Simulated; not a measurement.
# W3Se4S2: bonding charge in real space, part 2 of 4

Aim: see in W3Se4S2 how the density differs from that of free atoms, which states sit where, how the density follows a moved atom, how the functional moves the density and how expansion changes the bonding charge. The geometry is as listed and is not relaxed.

DFT r2SCAN, scalar-relativistic, plane waves, PAW. The steps go on from the part before.

### 5 Moving S9 by 0.10 Å

The shift is (0.020, -0.087, -0.044) Å; all periodic copies of the atom move with it.

input.yaml

```yaml
crystal:
  lattice:
    - [3.2751843931, 0.0, 0.0]
    - [-1.6375921966, 2.8363928865, 0.0]
    - [0.0, 0.0, 30.268004]
  atoms:
    - { symbol: W, position: [0.0, 0.0, 0.115643] }
    - { symbol: W, position: [0.0, 0.0, 0.578338] }
    - { symbol: W, position: [0.33333333, 0.66666667, 0.346969] }
    - { symbol: Se, position: [0.0, 0.0, 0.403131] }
    - { symbol: Se, position: [0.33333333, 0.66666667, 0.52214] }
    - { symbol: Se, position: [0.33333333, 0.66666667, 0.634522] }
    - { symbol: Se, position: [0.0, 0.0, 0.290807] }
    - { symbol: S, position: [0.33333333, 0.66666667, 0.06462] }
    - { symbol: S, position: [0.3241501443, 0.6359153835, 0.1651995748] }
basis:
  ecutwfc: 500
  fft_grid_basis: typed
kpoints:
  mp_grid: { grid: [9, 9, 1] }
hamiltonian:
  xc: r2scan
scf:
  occupations: { method: gaussian, width: 0.05 }
output:
  forces: true
  stress: true
  eigenvalues: true
  bader: true
  write_density: true
  volumetric_format: npy
```

Launch:

```bash
$ dft run input.yaml --threads 2 --pin off --max-ram 4096MiB --backend cpu --events-out ev --progress --plain --runs-dir out
```

Standard output:

```text
Warning: RAYON_NUM_THREADS=2 ignored (pool sized by the plan → 2); use --threads N
Engine: dft, x86_64-unknown-linux-gnu
Pseudopotentials: kind: paw
Pseudopotential: W, paw, valence charge 14, recommended cutoff 500 eV (meta_gga), W.paw
Pseudopotential: Se, paw, valence charge 16, recommended cutoff 500 eV (meta_gga), Se.paw
Pseudopotential: S, paw, valence charge 6, recommended cutoff 500 eV (meta_gga), S.paw
Functional definition: r2SCAN
  parameter k0 = 0.174
  parameter k1 = 0.065
  parameter a1 = 4.9479
  exchange = r2scan_x(k0 = k0, k1 = k1, a1 = a1)
  correlation = r2scan_c
Crystal: 9 atoms, lattice volume = 281.181 Å³
Basis set: ecut = 500 eV, 7005 PW (Γ), exchange–correlation on 96×96×900 points (64 copies of the dense FFT grid, shifted against one another)
Bands: 71, of which v1, the nominal top of the filled ones, is band 59 counted from 1 (58 counted from 0)
Symmetry: 1 space group operations
Space group: P1 (ITA 1), of the structure as read, at distance tolerance 6.6e-5 Å
k-points: 41 of 81 (time reversal used)
Non-local potential: W, projectors of the file, l = 0: 3, l = 1: 2, l = 2: 2, l = 3: 1
Non-local potential: Se, projectors of the file, l = 0: 2, l = 1: 2, l = 2: 3, l = 3: 1
Non-local potential: S, projectors of the file, l = 0: 2, l = 1: 2, l = 2: 2
PAW form: soft (Blöchl's): semilocal exchange-correlation on the pseudo side does not see the compensation charge
PAW frozen core: W, regenerated for the run's functional (the file was generated under x = pbe(κ = 0.804, μ = 0.2195149727645171), c = pbe(β = 0.06672455060314922))
PAW frozen core: Se, regenerated for the run's functional (the file was generated under x = pbe(κ = 0.804, μ = 0.2195149727645171), c = pbe(β = 0.06672455060314922))
PAW frozen core: S, regenerated for the run's functional (the file was generated under x = pbe(κ = 0.804, μ = 0.2195149727645171), c = pbe(β = 0.06672455060314922))
PAW one-centre angular grid: W, 590 points (default); XC on 160 Gauss nodes
PAW one-centre angular grid: Se, 590 points (default); XC on 160 Gauss nodes
PAW one-centre angular grid: S, 302 points (default); XC on 160 Gauss nodes
Initial density: superposition of atomic densities (neutral atoms: chi_scale 0, normalization atom), corrected by the library's trained network
Initial wavefunctions: pseudopotential atomic-orbital guess
Functional: x = r2scan, c = r2scan; τ floored in thin density (d = 2e-4 eV/Å³)
SCF iter   1: F=—  HF=-54922.003345 eV  |F-HF|=—  |Δ(HF+E_count)|=         —  Δρ=5.15e-3  dr2=6.18e-2  dr2_τ=1.60e-1  ethr=1.77e-3  ⟨swp⟩=8.0  Hψ=12034  notcnv=0  defer=3
preconditioner: auto → Resta (q_TF=auto, 2.361 Å⁻¹)  ε∞=4.4  [insulator: Δε(μ)=0.575 eV  Ē_g=8.805 eV  σ=0.050 eV  W_gap=1.00  n_scr=64 (ndim 8)  ℏωp=16.3 eV  f_vac=0.368  D(μ)=0.00/eV (n_scr^D=0)  ε∞_Penn≈4.4  vacuum switching on, ρ_ref=5.6e-3 e/Å³]
SCF iter   2: F=—  HF=-54922.183080 eV  |F-HF|=—  |Δ(HF+E_count)|=   1.80e-1  Δρ=3.17e-3  dr2=1.67e-2  dr2_τ=2.36e-3  ethr=5.23e-5  ⟨swp⟩=2.9  Hψ=6276  notcnv=0  defer=190
SCF iter   3: F=—  HF=-54922.192212 eV  |F-HF|=—  |Δ(HF+E_count)|=   9.13e-3  Δρ=1.75e-3  dr2=4.59e-3  dr2_τ=5.04e-4  ethr=1.41e-5  ⟨swp⟩=2.0  Hψ=3661  notcnv=0  defer=67
automatic band count: iteration 3 solves 68 bands in place of 71: the levels show a gap, and the empty bands left out lie too high to hold charge; the band table lists the bands solved (type scf.n_extra_bands for more)
SCF iter   4: F=—  HF=-54922.197409 eV  |F-HF|=—  |Δ(HF+E_count)|=   5.20e-3  Δρ=3.25e-4  dr2=1.67e-3  dr2_τ=4.06e-5  ethr=3.89e-6  ⟨swp⟩=2.4  Hψ=4584  notcnv=0  defer=67
SCF iter   5: F=—  HF=-54922.197315 eV  |F-HF|=—  |Δ(HF+E_count)|=   9.35e-5  Δρ=1.32e-4  dr2=1.41e-4  dr2_τ=1.00e-5  ethr=1.41e-6  ⟨swp⟩=2.8  Hψ=4820  notcnv=0  defer=67
SCF iter   6: F=—  HF=-54922.197352 eV  |F-HF|=—  |Δ(HF+E_count)|=   3.71e-5  Δρ=5.69e-5  dr2=1.72e-5  dr2_τ=9.67e-7  ethr=1.20e-7  ⟨swp⟩=2.3  Hψ=3580  notcnv=0  defer=67
SCF iter   7: F=—  HF=-54922.197374 eV  |F-HF|=—  |Δ(HF+E_count)|=   2.15e-5  Δρ=2.63e-5  dr2=7.19e-6  dr2_τ=4.44e-7  ethr=1.46e-8  ⟨swp⟩=3.0  Hψ=3993  notcnv=0  defer=67
SCF iter   8: F=—  HF=-54922.197377 eV  |F-HF|=—  |Δ(HF+E_count)|=   3.28e-6  Δρ=1.38e-5  dr2=1.43e-6  dr2_τ=6.35e-8  ethr=6.09e-9  ⟨swp⟩=2.1  Hψ=3814  notcnv=0  defer=67
SCF iter   9: F=—  HF=-54922.197378 eV  |F-HF|=—  |Δ(HF+E_count)|=   5.46e-7  Δρ=5.25e-6  dr2=2.08e-7  dr2_τ=1.08e-8  ethr=1.21e-9  ⟨swp⟩=2.6  Hψ=4104  notcnv=0  defer=67
SCF iter  10: F=-54922.197378 eV  HF=-54922.197378 eV  |F-HF|=2.77e-8  |Δ(HF+E_count)|=   1.06e-7  Δρ=2.57e-6  dr2=6.99e-8  dr2_τ=3.12e-9  ethr=8.47e-11  ⟨swp⟩=9.2  Hψ=11602  notcnv=0
SCF 1 converged in 10 iterations: F = -54922.197378 eV  dr2 = 6.99e-8
SCF converged after 10 iterations
Free energy (F): -54922.197378 eV
Harris-Foulkes:  -54922.197378 eV  (|F-HF|=2.77e-8)
Internal energy: -54922.197378 eV  (E = F + TS)
E sigma→0 (E₀):  -54922.197378 eV
Fermi energy:    5.982294 eV
--- Per-component energies (eV) ---
  E_band       = -2758.143107
  E_kinetic    = 2042.730408
  E_local      = -110691.089886  (includes V_loc(G=0)·N_el)
  E_nonlocal   = -2318.954898
  E_hartree    = 54558.057806
  E_xc         = -1324.337701
  E_vxc        = -1392.706560  (∫ρ·V_xc dr)
  E_paw        = -34699.532191  (= ΣΔE_a)
  E_vpaw       = 415.617143  (= ΣTr[D̂ρ^β])
  E_aug_tail   = -0.000993  (compensation charges beyond the density's cutoff)
  E_vtau       = 70.116766  (kinetic-family band-sum trace: ∫τ·v_τ [+ j·A + Jᵃ·Aᵃ] dr)
  E_ewald      = 37519.972539
  E_core_change = -9.042461  (= ΣΔE_core)
  E_smearing   = -0.000000  (= −TS)
  E_closure    = 0.000000  (closes the sum)
  Σ components = -54922.197378   (vs F -54922.197378, Δ=0.00e0)
--- Forces (eV/Å), atoms counted from 1 ---
  atom   1  W      0.19700848    -0.97228688    -0.80028553
  atom   2  W     -0.00000014    -0.00000041     0.01124282
  atom   3  W      0.00014499    -0.00069481    -0.01101491
  atom   4  Se    -0.00001802     0.00008967    -0.41458040
  atom   5  Se    -0.00000007     0.00000075     0.43268155
  atom   6  Se     0.00000010     0.00000005    -0.45496202
  atom   7  Se     0.00022443    -0.00115064     0.40670024
  atom   8  S     -0.01074658     0.01085294     0.20277799
  atom   9  S     -0.18661351     0.96318951     0.62748987
  max |Σ_I F_I| component: 4.96e-5 eV/Å
--- Stress (GPa, compression-positive) ---
       -1.019973       0.039308      -0.148873
        0.039308      -0.678609       0.807874
       -0.148873       0.807874      -1.461365
  P = ⅓ Tr σ = -1.0533 GPa (-10.533 kbar)
--- Band table (eV; the first three rows and the last of 41) ---
  k-point 0: bands = ["-71.1533", "-70.2916", "-70.2912", "-42.7743", "-42.7743", "-42.7732", "-42.7732", "-42.7718", "-42.7718", "-42.7697", "-42.7697", "-42.7451", "-42.7451", "-42.7431", "-42.7431", "-42.7426", "-42.7426", "-42.7389", "-42.7389", "-42.7324", "-42.7299", "-42.7296", "-42.7253", "-34.7271", "-34.6706", "-34.6625", "-33.9350", "-33.9340", "-33.7824", "-33.7824", "-33.7814", "-33.7814", "-10.4293", "-9.8335", "-9.7812", "-8.6269", "-8.5792", "-8.4968", "-1.4864", "-1.0442", "-0.7422", "1.5056", "1.5648", "2.6051", "2.6784", "3.0263", "3.0579", "3.2806", "3.2806", "3.2878", "3.2878", "3.6210", "4.4418", "4.4418", "4.4528", "4.4528", "4.9342", "5.2680", "5.4859", "7.4487", "7.7428", "8.0585", "8.1052", "8.7799", "8.7800", "8.7929", "8.7929", "8.8648"]
  k-point 1: bands = ["-71.1518", "-70.2902", "-70.2897", "-42.7743", "-42.7737", "-42.7732", "-42.7726", "-42.7717", "-42.7711", "-42.7698", "-42.7691", "-42.7453", "-42.7452", "-42.7434", "-42.7431", "-42.7428", "-42.7427", "-42.7392", "-42.7390", "-42.7322", "-42.7296", "-42.7293", "-42.7250", "-34.7215", "-34.7023", "-34.6700", "-33.9286", "-33.9276", "-33.8132", "-33.8122", "-33.7895", "-33.7885", "-10.2392", "-9.6378", "-9.5859", "-8.5666", "-8.4796", "-8.3973", "-1.2650", "-0.7958", "-0.4933", "1.1069", "1.6899", "1.9382", "2.5308", "2.7252", "2.7311", "2.7349", "3.0553", "3.4603", "3.4644", "3.4729", "4.1245", "4.1376", "4.3068", "4.4559", "4.8901", "5.0885", "5.3160", "7.5208", "7.7765", "7.8988", "7.9975", "8.1926", "8.3303", "8.4771", "8.5365", "8.6238"]
  k-point 2: bands = ["-71.1481", "-70.2866", "-70.2861", "-42.7743", "-42.7733", "-42.7721", "-42.7718", "-42.7711", "-42.7698", "-42.7696", "-42.7676", "-42.7458", "-42.7454", "-42.7441", "-42.7434", "-42.7433", "-42.7429", "-42.7399", "-42.7392", "-42.7314", "-42.7289", "-42.7286", "-42.7242", "-34.7828", "-34.7061", "-34.6887", "-33.9125", "-33.9115", "-33.8905", "-33.8894", "-33.8076", "-33.8065", "-9.7247", "-9.0967", "-9.0467", "-8.4182", "-8.1947", "-8.1229", "-0.7706", "-0.1641", "0.1210", "0.2589", "1.1011", "1.5236", "1.5522", "1.9034", "2.0673", "2.1705", "2.2294", "3.3762", "3.4839", "3.5003", "3.7913", "3.9278", "3.9428", "4.0427", "4.2697", "4.6992", "4.7822", "7.3605", "7.5233", "7.5542", "7.8197", "8.1398", "8.2121", "8.2658", "8.5054", "8.6769"]
  k-point 40: bands = ["-71.1419", "-70.2804", "-70.2799", "-42.7742", "-42.7728", "-42.7716", "-42.7698", "-42.7694", "-42.7688", "-42.7673", "-42.7653", "-42.7468", "-42.7460", "-42.7449", "-42.7444", "-42.7437", "-42.7434", "-42.7408", "-42.7396", "-42.7302", "-42.7276", "-42.7272", "-42.7229", "-34.8922", "-34.7419", "-34.6818", "-34.0053", "-34.0041", "-33.8848", "-33.8839", "-33.8531", "-33.8520", "-8.7401", "-8.0710", "-7.9354", "-7.9008", "-7.5958", "-7.5584", "-1.2510", "-0.4071", "-0.3470", "-0.1478", "0.3583", "0.5878", "0.6360", "1.1263", "1.2797", "1.3445", "2.2738", "2.3439", "2.3854", "3.0269", "3.4271", "3.4707", "3.4952", "3.5407", "4.0663", "4.9026", "4.9297", "7.3836", "7.6936", "7.7711", "7.9788", "8.4915", "8.4989", "8.8019", "9.0663", "9.3375"]
--- Bader charges: 9 sites ---
  site symbol  charge [e]  shift [e]
     0      W      1.4980     0.0043
     1      W      1.1614     0.0025
     2      W      1.1609     0.0025
     3     Se     -0.5803     0.0013
     4     Se     -0.5804     0.0013
     5     Se     -0.5810     0.0013
     6     Se     -0.5784     0.0013
     7      S     -0.7409     0.0020
     8      S     -0.7593     0.0023
  estimated error of the sums over rays = 7.6e-4 e
```

Wall time 75 s (2 threads of Intel Xeon 6975P-C (Granite Rapids), shared host); peak memory 1.4 GiB.

Change of the density less the rigid motion of the neutral atom's own density.

About 0.07 e is rearranged in the cell. 

The force on it changes by 1.28 eV/Å along the move, against it: a stiffness of about 13 eV/Å² for this sublattice shift.

[end of part 2 of 4]
